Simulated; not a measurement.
**HfTiB4(001) (P6/mmm bulk, slab 12 Å thick): relaxation and tunnelling images**

Aim: relax HfTiB4(001) (P6/mmm bulk, slab 12 Å thick), then simulate its STM images at several biases.

Computed with an electronic-structure code (DFT PBE, scalar-relativistic, plane waves, PAW, unless a step's input says otherwise).

## 1. The system as given

It takes space group P6mm (No. 183, hexagonal). Conventional cell: a = 3.084 Å, b = 3.084 Å, c = 28.653 Å, α = 90.00°, β = 90.00°, γ = 120.00°. B (site symmetry 3m) is surrounded by 3 B at 1.78 Å and 3 Ti at 2.39 Å. Ti (site symmetry 6mm) is surrounded by 12 B at 2.39 Å. B (site symmetry 3m) is surrounded by 3 B at 1.78 Å and 3 Ti at 2.39 Å and 3 Hf at 2.50 Å. Hf (site symmetry 6mm) has 12 B at 2.50 Å as nearest neighbours. Around Hf (site symmetry 6mm) lie 6 B at 2.50 Å.

Structure file:

```xyz
12
Lattice="3.0836 0.0000 0.0000 -1.5418 2.6705 0.0000 0.0000 0.0000 28.6527" Properties=species:S:1:pos:R:3 pbc="T T T"
B     0.0000    1.7803    8.5000
B     1.5418    0.8902    8.5000
Ti    0.0000    0.0000   10.0943
B     0.0000    1.7803   11.6885
B     1.5418    0.8902   11.6885
Hf    0.0000    0.0000   13.4471
B     0.0000    1.7803   15.2056
B     1.5418    0.8902   15.2056
Ti    0.0000    0.0000   16.7999
B     0.0000    1.7803   18.3941
B     1.5418    0.8902   18.3941
Hf    0.0000    0.0000   20.1527
```

Slab cut from the bulk at the bulk's listed lattice constants, lower half held.

## 2. Relaxing the atoms

File input.yaml:

```yaml
crystal:
  lattice:
    - [3.08361449, 0.0, 0.0]
    - [-1.54180725, 2.67048849, 0.0]
    - [0.0, 0.0, 28.6526878598]
  atoms:
    - { symbol: B, position: [0.33333333, 0.66666666, 0.2966562872] }
    - { symbol: B, position: [0.66666667, 0.33333334, 0.2966562872] }
    - { symbol: Ti, position: [0.0, 0.0, 0.3522968766] }
    - { symbol: B, position: [0.33333333, 0.66666666, 0.407937466] }
    - { symbol: B, position: [0.66666667, 0.33333334, 0.407937466] }
    - { symbol: Hf, position: [0.0, 0.0, 0.4693124921] }
    - { symbol: B, position: [0.33333333, 0.66666666, 0.5306875079] }
    - { symbol: B, position: [0.66666667, 0.33333334, 0.5306875079] }
    - { symbol: Ti, position: [0.0, 0.0, 0.5863280973] }
    - { symbol: B, position: [0.33333333, 0.66666666, 0.6419686867] }
    - { symbol: B, position: [0.66666667, 0.33333334, 0.6419686867] }
    - { symbol: Hf, position: [0.0, 0.0, 0.7033437128] }
basis:
  ecutwfc: 420.0
  fft_grid_basis: typed
kpoints:
  mp_grid: { grid: [12, 12, 1] }
hamiltonian:
  xc: pbe
  pseudopotentials: { kind: paw }
scf:
  occupations: { method: gaussian, width: 0.1 }
output:
  forces: true
  eigenvalues: true
efield:
  axis: 3
  dipole_correction: true
  ramp_width: 0.04
relax:
  adjacent_minimum: "off"
  f_tol: 0.04
  max_steps: 40
  constraints: [{ sites: [0, 1, 2, 3, 4, 5] }]
```

Started as:

```bash
$ dft run input.yaml --threads 1 --pin off --max-ram 2211MiB --backend cpu --events-out ev --progress --plain --runs-dir out
```

What it wrote:

```text
Warning: RAYON_NUM_THREADS=1 ignored (pool sized by the plan → 1); use --threads N
Engine: dft, aarch64-unknown-linux-gnu
Pseudopotentials: kind: paw
Pseudopotential: B, paw, valence charge 3, recommended cutoff 420 eV (normal), B.paw
Pseudopotential: Ti, paw, valence charge 12, recommended cutoff 420 eV (normal), Ti.paw
Pseudopotential: Hf, paw, valence charge 26, recommended cutoff 420 eV (normal), Hf.paw
Functional definition: PBE
  parameter kappa = 0.804
  parameter beta = 0.06672455060314922
  exchange = pbe_x(kappa = kappa, mu = beta*pi^2/3)
  correlation = pbe_c(beta = beta)
Crystal: 12 atoms, lattice volume = 235.948 Å³
Basis set: ecut = 420 eV, 4607 PW (Γ), exchange–correlation on 48×48×384 points (8 copies of the dense FFT grid, shifted against one another)
Bands: 62, of which v1, the nominal top of the filled ones, is band 50 counted from 1 (49 counted from 0)
Symmetry: 12 space group operations
Space group: P6mm (ITA 183), of the structure as read, at distance tolerance 6.2e-5 Å
k-points: 19 of 144
Non-local potential: B, projectors of the file, l = 0: 2, l = 1: 2, l = 2: 1
Non-local potential: Ti, projectors of the file, l = 0: 3, l = 1: 2, l = 2: 3, l = 3: 1
Non-local potential: Hf, projectors of the file, l = 0: 3, l = 1: 2, l = 2: 2, l = 3: 3
PAW form: soft (Blöchl's): semilocal exchange-correlation on the pseudo side does not see the compensation charge
PAW one-centre angular grid: B, 110 points (default); XC on 64 Gauss nodes
PAW one-centre angular grid: Ti, 590 points (default); XC on 64 Gauss nodes
PAW one-centre angular grid: Hf, 590 points (default); XC on 64 Gauss nodes
Initial density: superposition of atomic densities (neutral atoms: chi_scale 0, normalization atom), corrected by the library's trained network
Initial wavefunctions: pseudopotential atomic-orbital guess
Functional: x = pbe(κ = 0.804, μ = 0.2195149727645171), c = pbe(β = 0.06672455060314922)
SCF iter   1: F=—  HF=-37697.693066 eV  |F-HF|=—  |Δ(HF+E_count)|=         —  Δρ=7.04e-3  dr2=3.02e0  ethr=1.77e-3  p=0.017 e·Å  D=1.28e-2 V/Å  ΔV_dip=-0.37 eV  dr2_dipole=2.55e0  V_vac-E_F(+/−)=5.47/5.83 eV  ⟨swp⟩=8.2  Hψ=5355  notcnv=0
efield: sawtooth ramp at fractional position 0.9800 (placed from the atoms, in the widest stretch of the axis that holds none; the zero of the levels goes with the place), width 0.0400; the density the first Hamiltonian is built on has a dipole p = 0.017 e·Å; the dipole correction subtracts the counter field D = 1.28e-2 V/Å, which shifts the + side's vacuum level by -0.37 eV against the − side's; the planar-averaged density in the ramp window peaks in size at 6.0e-5 e/Å³
preconditioner: auto → LDOS  [metal: Δε(μ)=0.023 eV  Ē_g=10.143 eV  σ=0.100 eV  W_gap=0.13  n_scr=38 (ndim 8)  ℏωp=19.9 eV  f_vac=0.467  D(μ)=4.25/eV (n_scr^D=16)  β→1.0]
SCF iter   2: F=—  HF=-37697.586050 eV  |F-HF|=—  |Δ(HF+E_count)|=   1.07e-1  Δρ=3.08e-3  dr2=6.22e-1  ethr=1.77e-3  p=0.061 e·Å  D=4.72e-2 V/Å  ΔV_dip=-1.35 eV  dr2_dipole=4.43e-1  V_vac-E_F(+/−)=4.89/6.24 eV  ⟨swp⟩=2.3  Hψ=1538  notcnv=0  defer=73
SCF iter   3: F=—  HF=-37697.580224 eV  |F-HF|=—  |Δ(HF+E_count)|=   5.83e-3  Δρ=6.56e-4  dr2=5.78e-3  ethr=6.22e-4  p=0.062 e·Å  D=4.72e-2 V/Å  ΔV_dip=-1.35 eV  dr2_dipole=4.51e-3  V_vac-E_F(+/−)=4.84/6.19 eV  ⟨swp⟩=2.0  Hψ=1242  notcnv=0  defer=73
SCF iter   4: F=—  HF=-37697.580600 eV  |F-HF|=—  |Δ(HF+E_count)|=   3.76e-4  Δρ=3.45e-4  dr2=1.13e-3  ethr=5.78e-6  p=0.067 e·Å  D=5.16e-2 V/Å  ΔV_dip=-1.48 eV  dr2_dipole=8.24e-5  V_vac-E_F(+/−)=4.74/6.22 eV  ⟨swp⟩=2.7  Hψ=1921  notcnv=0  defer=71
SCF iter   5: F=—  HF=-37697.580638 eV  |F-HF|=—  |Δ(HF+E_count)|=   3.86e-5  Δρ=2.14e-4  dr2=1.68e-3  ethr=1.13e-6  p=0.069 e·Å  D=5.30e-2 V/Å  ΔV_dip=-1.52 eV  dr2_dipole=8.42e-4  V_vac-E_F(+/−)=4.71/6.23 eV  ⟨swp⟩=2.3  Hψ=1895  notcnv=0  defer=71
SCF iter   6: F=-37697.580523 eV  HF=-37697.580575 eV  |F-HF|=5.17e-5  |Δ(HF+E_count)|=   6.35e-5  Δρ=7.97e-5  dr2=3.50e-5  ethr=4.00e-8  p=0.070 e·Å  D=5.37e-2 V/Å  ΔV_dip=-1.54 eV  dr2_dipole=7.50e-6  V_vac-E_F(+/−)=4.69/6.23 eV  ⟨swp⟩=16.3  Hψ=7669  notcnv=0
SCF 1 converged in 6 iterations: F = -37697.580523 eV  dr2 = 3.50e-5
relax step   1: F+E_penalty+E_count = -37697.58052324 eV  Δ(F+E_penalty+E_count) = +0.000e0 eV  max|allowed force component| = 4.991e-1 eV/Å  Δτ_max = 0.0000 Å  (6 SCF iters, dr2 threshold 4.00e-5 eV, accepted)
Initial density: handed on by an earlier stage of this run
Initial wavefunctions: those handed on with the density
iter 1 solved again at ethr=2.06e-4 eV; its pass at ethr=3.10e-3 eV (dr2=2.06e-1 eV) is discarded
SCF iter   1: F=—  HF=-37697.602166 eV  |F-HF|=—  |Δ(HF+E_count)|=         —  Δρ=2.69e-3  dr2=2.21e-1  ethr=2.06e-4  p=0.070 e·Å  D=5.37e-2 V/Å  ΔV_dip=-1.54 eV  dr2_dipole=1.00e-1  V_vac-E_F(+/−)=4.71/6.25 eV  ⟨swp⟩=1.7  Hψ=3073  notcnv=0  defer=71
efield: sawtooth ramp at fractional position 0.9800 (handed on by an earlier solve), width 0.0400; the density the first Hamiltonian is built on has a dipole p = 0.070 e·Å; the dipole correction subtracts the counter field D = 5.37e-2 V/Å, which shifts the + side's vacuum level by -1.54 eV against the − side's; the planar-averaged density in the ramp window peaks in size at 1.1e-6 e/Å³
preconditioner: auto → LDOS  [metal: Δε(μ)=0.025 eV  Ē_g=10.175 eV  σ=0.100 eV  W_gap=0.14  n_scr=38 (ndim 8)  ℏωp=19.9 eV  f_vac=0.470  D(μ)=5.93/eV (n_scr^D=18)  β→1.0]
SCF iter   2: F=—  HF=-37697.592991 eV  |F-HF|=—  |Δ(HF+E_count)|=   9.17e-3  Δρ=1.59e-3  dr2=2.20e-2  ethr=2.06e-4  p=0.072 e·Å  D=5.51e-2 V/Å  ΔV_dip=-1.58 eV  dr2_dipole=2.04e-3  V_vac-E_F(+/−)=4.65/6.23 eV  ⟨swp⟩=2.4  Hψ=1646  notcnv=0  defer=71
SCF iter   3: F=—  HF=-37697.590312 eV  |F-HF|=—  |Δ(HF+E_count)|=   2.68e-3  Δρ=7.05e-4  dr2=2.34e-3  ethr=2.20e-5  p=0.071 e·Å  D=5.41e-2 V/Å  ΔV_dip=-1.55 eV  dr2_dipole=1.64e-4  V_vac-E_F(+/−)=4.68/6.23 eV  ⟨swp⟩=2.9  Hψ=2247  notcnv=0  defer=71
SCF iter   4: F=—  HF=-37697.589831 eV  |F-HF|=—  |Δ(HF+E_count)|=   4.81e-4  Δρ=1.85e-4  dr2=2.56e-4  ethr=2.34e-6  p=0.071 e·Å  D=5.43e-2 V/Å  ΔV_dip=-1.56 eV  dr2_dipole=8.00e-5  V_vac-E_F(+/−)=4.68/6.23 eV  ⟨swp⟩=2.6  Hψ=1982  notcnv=0  defer=70
SCF iter   5: F=—  HF=-37697.589869 eV  |F-HF|=—  |Δ(HF+E_count)|=   3.78e-5  Δρ=1.02e-4  dr2=2.60e-5  ethr=2.56e-7  p=0.071 e·Å  D=5.42e-2 V/Å  ΔV_dip=-1.55 eV  dr2_dipole=2.09e-7  V_vac-E_F(+/−)=4.68/6.23 eV  ⟨swp⟩=3.0  Hψ=2126  notcnv=0  defer=70
SCF iter   6: F=—  HF=-37697.589859 eV  |F-HF|=—  |Δ(HF+E_count)|=   9.87e-6  Δρ=3.59e-5  dr2=3.77e-5  ethr=1.56e-8  p=0.071 e·Å  D=5.42e-2 V/Å  ΔV_dip=-1.55 eV  dr2_dipole=2.42e-5  V_vac-E_F(+/−)=4.68/6.24 eV  ⟨swp⟩=16.6  Hψ=6792  notcnv=0
SCF iter   7: F=-37697.589860 eV  HF=-37697.589861 eV  |F-HF|=9.04e-7  |Δ(HF+E_count)|=   2.62e-6  Δρ=1.14e-5  dr2=1.19e-6  ethr=1.56e-8  p=0.071 e·Å  D=5.41e-2 V/Å  ΔV_dip=-1.55 eV  dr2_dipole=3.35e-7  V_vac-E_F(+/−)=4.69/6.24 eV  ⟨swp⟩=4.6  Hψ=4331  notcnv=0
SCF 2 converged in 7 iterations: F = -37697.589860 eV  dr2 = 1.19e-6
relax step   2: F+E_penalty+E_count = -37697.58986039 eV  Δ(F+E_penalty+E_count) = -9.337e-3 eV  max|allowed force component| = 2.801e-1 eV/Å  Δτ_max = 0.0532 Å  (7 SCF iters, dr2 threshold 1.56e-5 eV, accepted)
SCF iter   1: F=—  HF=-37697.594696 eV  |F-HF|=—  |Δ(HF+E_count)|=         —  Δρ=9.84e-4  dr2=1.75e-2  ethr=3.09e-4  p=0.071 e·Å  D=5.41e-2 V/Å  ΔV_dip=-1.55 eV  dr2_dipole=3.51e-3  V_vac-E_F(+/−)=4.68/6.23 eV  ⟨swp⟩=2.0  Hψ=1699  notcnv=0  defer=54
efield: sawtooth ramp at fractional position 0.9800 (handed on by an earlier solve), width 0.0400; the density the first Hamiltonian is built on has a dipole p = 0.071 e·Å; the dipole correction subtracts the counter field D = 5.41e-2 V/Å, which shifts the + side's vacuum level by -1.55 eV against the − side's; the planar-averaged density in the ramp window peaks in size at 1.3e-6 e/Å³
preconditioner: auto → LDOS  [metal: Δε(μ)=0.013 eV  Ē_g=10.150 eV  σ=0.100 eV  W_gap=0.08  n_scr=38 (ndim 8)  ℏωp=19.9 eV  f_vac=0.469  D(μ)=5.89/eV (n_scr^D=18)  β→1.0]
SCF iter   2: F=—  HF=-37697.593671 eV  |F-HF|=—  |Δ(HF+E_count)|=   1.03e-3  Δρ=5.48e-4  dr2=2.45e-3  ethr=1.75e-5  p=0.070 e·Å  D=5.38e-2 V/Å  ΔV_dip=-1.54 eV  dr2_dipole=1.87e-4  V_vac-E_F(+/−)=4.69/6.24 eV  ⟨swp⟩=2.3  Hψ=1988  notcnv=0  defer=57
SCF iter   3: F=—  HF=-37697.593546 eV  |F-HF|=—  |Δ(HF+E_count)|=   1.25e-4  Δρ=2.53e-4  dr2=3.13e-4  ethr=2.45e-6  p=0.071 e·Å  D=5.42e-2 V/Å  ΔV_dip=-1.55 eV  dr2_dipole=2.08e-5  V_vac-E_F(+/−)=4.68/6.24 eV  ⟨swp⟩=2.7  Hψ=1901  notcnv=0  defer=57
SCF iter   4: F=—  HF=-37697.593462 eV  |F-HF|=—  |Δ(HF+E_count)|=   8.35e-5  Δρ=7.42e-5  dr2=1.18e-4  ethr=3.13e-7  p=0.071 e·Å  D=5.41e-2 V/Å  ΔV_dip=-1.55 eV  dr2_dipole=6.01e-5  V_vac-E_F(+/−)=4.69/6.24 eV  ⟨swp⟩=2.8  Hψ=2163  notcnv=0  defer=57
SCF iter   5: F=—  HF=-37697.593463 eV  |F-HF|=—  |Δ(HF+E_count)|=   8.94e-7  Δρ=3.72e-5  dr2=9.89e-6  ethr=1.18e-7  p=0.071 e·Å  D=5.42e-2 V/Å  ΔV_dip=-1.55 eV  dr2_dipole=1.64e-6  V_vac-E_F(+/−)=4.68/6.24 eV  ⟨swp⟩=2.0  Hψ=1534  notcnv=0  defer=57
SCF iter   6: F=-37697.593462 eV  HF=-37697.593465 eV  |F-HF|=3.60e-6  |Δ(HF+E_count)|=   1.91e-6  Δρ=1.04e-5  dr2=2.74e-6  ethr=4.90e-9  p=0.071 e·Å  D=5.42e-2 V/Å  ΔV_dip=-1.55 eV  dr2_dipole=1.46e-6  V_vac-E_F(+/−)=4.68/6.24 eV  ⟨swp⟩=14.2  Hψ=6059  notcnv=0
SCF 3 converged in 6 iterations: F = -37697.593462 eV  dr2 = 2.74e-6
relax step   3: F+E_penalty+E_count = -37697.59346165 eV  Δ(F+E_penalty+E_count) = -3.601e-3 eV  max|allowed force component| = 1.586e-2 eV/Å  Δτ_max = 0.0226 Å  (6 SCF iters, dr2 threshold 4.90e-6 eV, accepted)
iter 1 solved again at ethr=2.79e-9 eV; its pass at ethr=3.10e-3 eV (dr2=2.79e-6 eV) is discarded
SCF iter   1: F=—  HF=-37697.593520 eV  |F-HF|=—  |Δ(HF+E_count)|=         —  Δρ=1.04e-5  dr2=2.79e-6  ethr=2.79e-9  p=0.071 e·Å  D=5.42e-2 V/Å  ΔV_dip=-1.55 eV  dr2_dipole=1.48e-6  V_vac-E_F(+/−)=4.68/6.24 eV  ⟨swp⟩=1.0  Hψ=2888  notcnv=0
efield: sawtooth ramp at fractional position 0.9800 (handed on by an earlier solve), width 0.0400; the density the first Hamiltonian is built on has a dipole p = 0.071 e·Å; the dipole correction subtracts the counter field D = 5.42e-2 V/Å, which shifts the + side's vacuum level by -1.55 eV against the − side's; the planar-averaged density in the ramp window peaks in size at 1.3e-6 e/Å³
preconditioner: auto → LDOS  [metal: Δε(μ)=0.025 eV  Ē_g=10.153 eV  σ=0.100 eV  W_gap=0.14  n_scr=38 (ndim 8)  ℏωp=19.9 eV  f_vac=0.469  D(μ)=5.97/eV (n_scr^D=18)  β→1.0]
SCF iter   2: F=—  HF=-37697.593466 eV  |F-HF|=—  |Δ(HF+E_count)|=   5.46e-5  Δρ=6.86e-6  dr2=3.23e-7  ethr=2.79e-9  p=0.071 e·Å  D=5.42e-2 V/Å  ΔV_dip=-1.55 eV  dr2_dipole=2.19e-7  V_vac-E_F(+/−)=4.68/6.24 eV  ⟨swp⟩=2.0  Hψ=1496  notcnv=0
SCF iter   3: F=—  HF=-37697.593466 eV  |F-HF|=—  |Δ(HF+E_count)|=   4.83e-8  Δρ=4.82e-6  dr2=4.24e-7  ethr=1.00e-10  p=0.071 e·Å  D=5.42e-2 V/Å  ΔV_dip=-1.55 eV  dr2_dipole=1.96e-7  V_vac-E_F(+/−)=4.68/6.24 eV  ⟨swp⟩=7.1  Hψ=5443  notcnv=0
SCF iter   4: F=-37697.593466 eV  HF=-37697.593466 eV  |F-HF|=9.91e-8  |Δ(HF+E_count)|=   1.84e-8  Δρ=1.93e-6  dr2=8.48e-8  ethr=1.00e-10  p=0.071 e·Å  D=5.43e-2 V/Å  ΔV_dip=-1.55 eV  dr2_dipole=3.87e-8  V_vac-E_F(+/−)=4.68/6.24 eV  ⟨swp⟩=3.8  Hψ=4782  notcnv=0
SCF 4 converged in 4 iterations: F = -37697.593466 eV  dr2 = 8.48e-8
relax step   4: F+E_penalty+E_count = -37697.59346554 eV  Δ(F+E_penalty+E_count) = -3.894e-6 eV  max|allowed force component| = 1.592e-2 eV/Å  Δτ_max = 0.0000 Å  (4 SCF iters, accepted)
SCF converged after 4 iterations
Free energy (F): -37697.593466 eV
Harris-Foulkes:  -37697.593466 eV  (|F-HF|=9.91e-8)
Internal energy: -37697.563625 eV  (E = F + TS)
E sigma→0 (E₀):  -37697.578545 eV
Entropy (-TS):   -0.029841 eV (-2.487 meV/atom)
Fermi energy:    5.488234 eV
Dipole field:    D = 0.054009 V/Å  (p = 0.070425 e·Å, saw-weighted, corrected)
Work function:   Φ+ = 4.6850 eV   Φ− = 6.2325 eV
Levels:          The Fermi level and band energies are counted from a zero that moves with the ramp; work functions are not
--- Per-component energies (eV) ---
  E_band       = -1204.889367
  E_kinetic    = 1794.114407
  E_local      = -164602.224160  (includes V_loc(G=0)·N_el)
  E_nonlocal   = -2385.131639
  E_hartree    = 81301.796140
  E_xc         = -1059.374960
  E_vxc        = -1091.475695  (∫ρ·V_xc dr)
  E_paw        = -16579.656101  (= ΣΔE_a)
  E_vpaw       = 2480.914141  (= ΣTr[D̂ρ^β])
  E_aug_tail   = 0.000188  (compensation charges beyond the density's cutoff)
  E_efield     = 0.001902  (sawtooth field / dipole correction)
  E_vefield    = -4.637233  (∫n·V_field dr)
  E_ewald      = 63832.910598
  E_smearing   = -0.029841  (= −TS)
  E_closure    = 0.000000  (closes the sum)
  Σ components = -37697.593466   (vs F -37697.593466, Δ=0.00e0)
--- Forces (eV/Å), atoms counted from 1 ---
  atom   1  B      0.00000000    -0.00000000     0.46981117
  atom   2  B     -0.00000000     0.00000000     0.46981117
  atom   3  Ti    -0.00000000     0.00000000    -1.12795451
  atom   4  B      0.00000000    -0.00000000     0.00510970
  atom   5  B     -0.00000000     0.00000000     0.00510970
  atom   6  Hf     0.00000000     0.00000000     0.17812912
  atom   7  B      0.00000000    -0.00000000     0.00497844
  atom   8  B     -0.00000000     0.00000000     0.00497844
  atom   9  Ti     0.00000000     0.00000000    -0.01592424
  atom  10  B      0.00000000    -0.00000000     0.00015470
  atom  11  B     -0.00000000     0.00000000     0.00015470
  atom  12  Hf    -0.00000000    -0.00000000     0.00566427
  max |Σ_I F_I| component: 2.27e-5 eV/Å
--- Band table (eV; the first three rows and the last of 19) ---
  k-point 0: bands = ["-56.3801", "-55.9516", "-51.3730", "-51.1623", "-27.8097", "-27.5970", "-27.4565", "-27.4565", "-27.2243", "-27.2243", "-25.3523", "-24.9812", "-24.6185", "-24.6185", "-24.2813", "-24.2813", "-7.7268", "-7.0964", "-6.3933", "-6.3175", "-6.3175", "-6.3141", "-6.3141", "-6.3111", "-6.2730", "-6.1952", "-5.9119", "-5.9061", "-5.8911", "-5.8911", "-5.8688", "-5.8688", "-5.7797", "-4.8944", "-1.8587", "-0.6810", "0.9964", "2.5275", "3.0709", "3.0709", "3.5332", "3.5332", "4.0099", "4.2206", "4.2206", "4.9693", "5.5049", "5.5576", "5.5576", "5.7685", "5.7685", "6.2748", "6.2748", "6.5411", "6.7675", "6.7675", "7.2534", "7.9312", "7.9312", "8.0908", "8.0908", "8.7937"]
  k-point 1: bands = ["-56.3762", "-55.9475", "-51.3701", "-51.1594", "-27.8050", "-27.5925", "-27.4797", "-27.4618", "-27.2472", "-27.2294", "-25.3428", "-24.9692", "-24.6770", "-24.6316", "-24.3442", "-24.2951", "-7.5890", "-6.9804", "-6.3768", "-6.3196", "-6.3173", "-6.3162", "-6.3139", "-6.3059", "-6.2031", "-6.2008", "-5.9055", "-5.9011", "-5.8924", "-5.8883", "-5.8721", "-5.8698", "-5.7857", "-4.7987", "-1.6732", "-0.5215", "1.0887", "2.6411", "2.6452", "3.0166", "3.0259", "3.3778", "3.4786", "3.7487", "3.9463", "4.7611", "4.9213", "5.0887", "5.3285", "5.9603", "6.2132", "6.2718", "6.4976", "6.6075", "7.0232", "7.1405", "7.3580", "7.7088", "7.7364", "8.0254", "8.2223", "8.7488"]
  k-point 2: bands = ["-56.3655", "-55.9362", "-51.3621", "-51.1515", "-27.7923", "-27.5802", "-27.5427", "-27.4760", "-27.3094", "-27.2436", "-25.3168", "-24.9364", "-24.8339", "-24.6671", "-24.5127", "-24.3325", "-7.1907", "-6.6504", "-6.3557", "-6.3253", "-6.3191", "-6.3179", "-6.3082", "-6.2925", "-6.2156", "-6.0024", "-5.8949", "-5.8875", "-5.8805", "-5.8801", "-5.8730", "-5.8603", "-5.8015", "-4.5133", "-1.1507", "-0.0950", "1.2678", "1.6021", "1.9108", "2.1361", "2.7983", "2.9065", "2.9182", "2.9905", "3.6283", "3.9333", "4.6259", "4.6340", "4.9447", "5.2978", "5.9740", "6.8009", "6.8157", "6.8562", "7.1888", "7.3437", "7.5624", "7.8953", "8.0264", "8.1315", "8.3191", "8.5917"]
  k-point 18: bands = ["-56.3137", "-55.8823", "-51.3237", "-51.1135", "-27.7312", "-27.6911", "-27.6911", "-27.5212", "-27.4562", "-27.4562", "-25.1962", "-25.1962", "-25.1871", "-24.8952", "-24.8952", "-24.7764", "-6.3555", "-6.3555", "-6.3275", "-6.3073", "-6.3073", "-6.2864", "-6.2232", "-5.9185", "-5.9185", "-5.8895", "-5.8895", "-5.8773", "-5.8742", "-5.8093", "-3.0859", "-3.0859", "-2.9404", "-2.9404", "-2.5923", "-2.5923", "-1.6189", "-1.0143", "-0.9044", "-0.9044", "-0.2765", "1.2993", "2.5543", "2.5543", "2.9653", "2.9653", "3.3077", "3.3077", "5.6866", "5.6866", "5.8511", "5.8511", "7.6690", "7.7509", "7.7509", "8.0126", "8.7918", "8.7918", "8.9510", "9.9033", "9.9033", "10.1603"]
--- Relaxed structure (4 steps of the walk, 4 accepted, 0 SCFs on fresh bases) ---
  F+E_penalty+E_count = -37697.59346554 eV   max|allowed force component| = 1.592e-2 eV/Å
  atoms:
    - { symbol: B, position: [0.33333333333333337, 0.6666666666666666, 0.2966562872] }
    - { symbol: B, position: [0.6666666666666667, 0.3333333333333333, 0.2966562872] }
    - { symbol: Ti, position: [0.0, 0.0, 0.3522968765999999] }
    - { symbol: B, position: [0.33333333333333337, 0.6666666666666666, 0.40793746599999997] }
    - { symbol: B, position: [0.6666666666666667, 0.3333333333333333, 0.40793746599999997] }
    - { symbol: Hf, position: [0.0, 0.0, 0.4693124920999999] }
    - { symbol: B, position: [0.33333333333333337, 0.6666666666666666, 0.5310578679246103] }
    - { symbol: B, position: [0.6666666666666667, 0.3333333333333333, 0.5310578679246103] }
    - { symbol: Ti, position: [2.479414141910272e-33, 9.6158684051065e-34, 0.5867283114543911] }
    - { symbol: B, position: [0.33333333333333337, 0.6666666666666666, 0.6425909196878689] }
    - { symbol: B, position: [0.6666666666666667, 0.3333333333333333, 0.6425909196878689] }
    - { symbol: Hf, position: [6.233054776589911e-34, 9.135075003575283e-34, 0.702274605195287] }
```

It took 2.4 min on 1 thread of Arm Neoverse V1, shared host; peak memory 0.58 GiB.

The steps of the relaxation:

```
step  E - E(step 1) (eV/cell)  largest force component (eV/Å)
   1                   0.0000                          0.4991
   2                  -0.0093                          0.2801
   3                  -0.0129                          0.0159
   4                  -0.0129                          0.0159
```

Step 1 is the start.

A dipole layer in the vacuum cancels the field that periodic copies would set up if the slab's two faces differ.

Atoms 1, 2, 3, 4, 5, 6, counted from 1, stay fixed.

Read from this run: work function 4.69 eV (top face), 6.23 eV (bottom face); dipole along +c 0.070 e·Å per cell.

[end of part 1 of 2]
